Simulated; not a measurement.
# InAg (Pm-3m): further runs, part 2 of 2

The steps go on from the part before.

### Step 4. Elastic constants, PBEsol

Input file input.yaml:

```yaml
crystal:
  lattice:
    - [3.46478866, 0.0, 0.0]
    - [0.0, 3.46478866, 0.0]
    - [0.0, 0.0, 3.46478866]
  atoms:
    - { symbol: In, position: [0.5, 0.5, 0.5] }
    - { symbol: Ag, position: [0.0, 0.0, 0.0] }
hamiltonian:
  xc: pbesol
  pseudopotentials: { kind: paw }
kpoints:
  mp_grid: { grid: [8, 8, 8] }
scf:
  occupations: { method: fermi_dirac, width: 0.05 }
output:
  forces: true
  stress: true
elastic:
  mode: clamped_ion
  stencil: two_point
```

Potentials or basis: built-in PAW.

On the command line:

```console
$ dft run input.yaml --threads 2 --pin off --max-ram 5632MiB --backend cpu --events-out ev --progress --plain --runs-dir out
```

Standard output:

```text
Warning: RAYON_NUM_THREADS=2 ignored (pool sized by the plan → 2); use --threads N
Engine: dft, aarch64-unknown-linux-gnu
Pseudopotentials: kind: paw
Pseudopotential: In, paw, valence charge 13, recommended cutoff 420 eV (normal), In.paw
Pseudopotential: Ag, paw, valence charge 19, recommended cutoff 420 eV (normal), Ag.paw
Functional definition: PBEsol
  exchange = pbesol_x
  correlation = pbesol_c
Crystal: 2 atoms, lattice volume = 41.594 Å³
Basis set: ecut = 420 eV, 799 PW (Γ), exchange–correlation on 48×48×48 points (8 copies of the dense FFT grid, shifted against one another)
Bands: 20, of which v1, the nominal top of the filled ones, is band 16 counted from 1 (15 counted from 0)
Symmetry: 48 space group operations
Space group: Pm-3m (ITA 221), of the structure as read, at distance tolerance 3.5e-5 Å
k-points: 35 of 512
Non-local potential: In, projectors of the file, l = 0: 2, l = 1: 2, l = 2: 2, l = 3: 2
Non-local potential: Ag, projectors of the file, l = 0: 3, l = 1: 2, l = 2: 2, l = 3: 1
PAW form: soft (Blöchl's): semilocal exchange-correlation on the pseudo side does not see the compensation charge
PAW frozen core: In, regenerated for the run's functional, and the local potential with it (the file was generated under x = pbe(κ = 0.804, μ = 0.2195149727645171), c = pbe(β = 0.06672455060314922))
PAW frozen core: Ag, regenerated for the run's functional, and the local potential with it (the file was generated under x = pbe(κ = 0.804, μ = 0.2195149727645171), c = pbe(β = 0.06672455060314922))
PAW one-centre angular grid: In, 590 points (default); XC on 64 Gauss nodes
PAW one-centre angular grid: Ag, 590 points (default); XC on 64 Gauss nodes
Initial density: superposition of atomic densities (neutral atoms: chi_scale 0, normalization atom), corrected by the library's trained network
Initial wavefunctions: pseudopotential atomic-orbital guess
Functional: x = pbesol(κ = 0.804, μ = 0.12345679012345678), c = pbesol(β = 0.046)
SCF iter   1: F=—  HF=-13047.571832 eV  |F-HF|=—  |Δ(HF+E_count)|=         —  Δρ=6.25e-3  dr2=1.30e-2  ethr=1.77e-3  ⟨swp⟩=5.9  Hψ=3027  notcnv=0
preconditioner: auto → Resta (q_TF=auto, 2.612 Å⁻¹)  ε∞=5.3  [insulator: Δε(μ)=0.126 eV  Ē_g=13.651 eV  σ=0.050 eV  W_gap=0.56  n_scr=18 (ndim 8)  ℏωp=28.2 eV  f_vac=0.000  D(μ)=0.46/eV (n_scr^D=0)  ε∞_Penn≈5.3]
SCF iter   2: F=—  HF=-13047.568269 eV  |F-HF|=—  |Δ(HF+E_count)|=   3.56e-3  Δρ=1.59e-3  dr2=7.12e-4  ethr=4.06e-5  ⟨swp⟩=2.4  Hψ=1423  notcnv=0  defer=4
[... 74 lines left out ...]
  E_ewald      = -3948.037702
  E_core_change = 0.558642  (= ΣΔE_core)
  E_smearing   = -0.004324  (= −TS)
  E_closure    = -0.000000  (closes the sum)
  Σ components = -13047.568087   (vs F -13047.568087, Δ=0.00e0)
--- Forces (eV/Å), atoms counted from 1 ---
  atom   1  In     0.00000000     0.00000000    -0.00000000
  atom   2  Ag    -0.00000000     0.00000000     0.00000000
  max |Σ_I F_I| component: 3.22e-29 eV/Å
--- Stress (GPa, compression-positive) ---
       -2.569296       0.000000       0.000000
        0.000000      -2.569296       0.000000
        0.000000       0.000000      -2.569296
  P = ⅓ Tr σ = -2.5693 GPa (-25.693 kbar)
--- Band table (eV; the first three rows and the last of 35) ---
  k-point 0: bands = ["-78.6448", "-42.1435", "-42.1435", "-42.1435", "-0.9921", "-0.9921", "-0.7409", "-0.7409", "-0.7409", "4.2670", "8.3931", "8.3931", "9.2166", "9.2166", "9.2166", "16.9165", "16.9165", "16.9165", "19.8813", "22.1041"]
  k-point 1: bands = ["-78.6448", "-42.1448", "-42.1434", "-42.1434", "-0.9874", "-0.9587", "-0.7514", "-0.7514", "-0.7381", "4.4815", "8.3966", "8.4394", "9.1372", "9.1372", "9.2121", "15.2654", "17.2625", "17.2625", "20.5628", "22.1485"]
  k-point 2: bands = ["-78.6447", "-42.1478", "-42.1432", "-42.1432", "-0.9761", "-0.8786", "-0.7766", "-0.7766", "-0.7313", "5.1181", "8.4050", "8.5138", "8.9587", "8.9587", "9.2014", "12.8889", "18.2329", "18.2329", "21.0199", "22.2789"]
  k-point 34: bands = ["-78.6439", "-42.1508", "-42.1508", "-42.1508", "-0.9180", "-0.9180", "-0.9180", "-0.6010", "-0.6010", "7.9454", "7.9454", "7.9454", "9.5702", "9.5702", "12.5638", "16.0737", "16.0737", "16.0737", "16.3279", "16.3279"]
--- Elastic constants: 2 strain directions × 2 members + reference (group order 48) ---
  dense FFT box of the reference and of every strained cell: 24×24×24
  strains applied: 11, 23; error gains: componentwise 1.00 (the most a stress slope's error grows in a printed constant), spectral 1.73 (1 for all six strains in a standard setting)
  C = ∂σ_k/∂η_j (tension-positive GPa; Voigt order 11 22 33 23 13 12):
        70.815     51.203     51.203     -0.000     -0.000     -0.000
        51.203     70.815     51.203     -0.000     -0.000     -0.000
        51.203     51.203     70.815     -0.000     -0.000     -0.000
         0.000      0.000      0.000     34.135     -0.000     -0.000
         0.000      0.000     -0.000      0.000     34.135     -0.000
        -0.000     -0.000     -0.000      0.000      0.000     34.135
  reference stress σ⁰ (GPa):      2.569      2.569      2.569     -0.000     -0.000     -0.000
  C* (energy form; C + prestress term) asymmetry max|C*_kj − C*_jk| = 2.842e-14 GPa — a small one proves nothing (zero by symmetry where the batch's group is 432, −43m or m−3m); a large one is finite-difference/SCF noise where every solve meets its electron count
  moduli (Voigt/Reuss/Hill, GPa): K = 57.74/57.74/57.74   G = 24.40/17.13/20.77   E = 55.63   ν = 0.339
  mechanically stable: yes (min eigenvalue of sym C = 19.61 GPa)
  strain η (Voigt 11):  stress-route row diagonal C_11 = 70.82 GPa, energy-path curvature d²(F+E_count+ΔE)/dδ²/Ω₀ = 70.86 GPa
         δ    σ_11 (GPa)             F (eV)   n_scf  n_hpsi   n_pw
    -2.000e-3       2.4236      -13047.5693799       8   28398    840
     2.000e-3       2.7069      -13047.5667175       7   25224    840
  strain η (Voigt 23):  stress-route row diagonal C_44 = 34.13 GPa, energy-path curvature d²(F+E_count+ΔE)/dδ²/Ω₀ = 32.95 GPa
         δ    σ_23 (GPa)             F (eV)   n_scf  n_hpsi   n_pw
    -2.000e-3      -0.0683      -13047.5680690       7   35632    840
     2.000e-3       0.0683      -13047.5680690       6   34864    840
```

elastic.tsv:

```text
[... 16 lines left out ...]
6	-8.7656794568e-31	-9.7730326186e-31	-1.7516230804e-46	4.0758614774e-31	2.5119435739e-63	3.4134633578e1	-1.3896667098e-16	-1.3896667098e-16	-1.3896667098e-16	4.0758614774e-31	2.5119435739e-63	3.4134633578e1	9.6296497219e-35	-1.9352219725e-33	4.0585229099e-65	-6.2648993456e-35	-3.8610423194e-67	-1.0165380372e-2
```

elastic_members.tsv:

```text
[... 14 lines left out ...]
3	2.0000000000e-3	2.5687935127e0	2.5690879613e0	2.5690879613e0	6.8269293024e-2	-2.1192417325e-15	1.1117333679e-15	-1.3047568069e4	-1.3047565901e4	6	34864	840	nan	nan	0.0000000000e0	-4.0288354041e-2	-4.0279382207e-2	-4.0279382207e-2	-2.0330269287e-5	-4.4614544029e-18	-3.9758683486e-21	2.3316071394e-6	0.0000000000e0
```

Run time: 8.9 s. Hardware: 2 threads of Arm Neoverse V2, shared host; peak memory 0.38 GiB.

What came out:

```
Free energy                                 : -13047.5681 eV
Pressure                                    : -2.6 GPa
Band gap on the k mesh                      : none (metal or under the smearing width)
Clamped-ion elastic constants C11, C12, C44 : 71, 51, 34 GPa
Voigt bulk modulus                          : 58 GPa
```

Levels at points of the mesh, in eV from the Fermi level:
```csv
k point,band 13,band 14,band 15,band 16,band 17,band 18,band 19,band 20
"(0.00, 0.00, 0.00)",-4.57,-4.57,-4.57,3.13,3.13,3.13,6.10,8.32
"(0.00, 0.00, -0.50)",-5.05,-5.05,-4.60,-3.43,7.19,7.19,8.55,8.55
"(0.00, -0.50, -0.50)",-4.79,-4.24,-2.50,-2.50,-1.18,0.30,7.78,9.95
"(-0.50, -0.50, -0.50)",-4.22,-4.22,-1.22,2.29,2.29,2.29,2.54,2.54
```

Elastic tensor in Voigt notation (GPa, ions clamped, in the Cartesian axes of the cell as first typed):
```
71 51 51  0  0  0
51 71 51  0  0  0
51 51 71  0  0  0
 0  0  0 34  0  0
 0  0  0  0 34  0
 0  0  0  0  0 34
```

Caveat: elastic constants of metals need much finer meshes, so these are rough; the PAW data sets come from PBE, with cores solved anew for the run's functional, which leaves a small shift of forces and pressure.

### Step 5. The runs side by side

```tsv
task	spin	points for each segment of the path	q mesh	atoms under strain	gap on the mesh (eV)	pressure (GPa)
band structure	SOC, no magnetisation	14	-	-	none	-2.7
phonons	off	8	2 × 2 × 2	-	none	-
elastic constants	off	-	-	clamped	none	-2.6
```

Alike in all rows: level PBEsol; potentials or basis built-in PAW; cell as given; k mesh 8 × 8 × 8; cutoff (eV) 420; smearing fermi-dirac 0.05 eV.

Caveats: the PAW data sets come from PBE, with cores solved anew for the run's functional, which leaves a small shift of forces and pressure; some modes are imaginary (some runs); some levels weren't fully converged (some runs); elastic constants of metals need much finer meshes, so these are rough (some runs).

Total energies depend on the potentials used, so only differences within one code and one set of settings carry meaning.
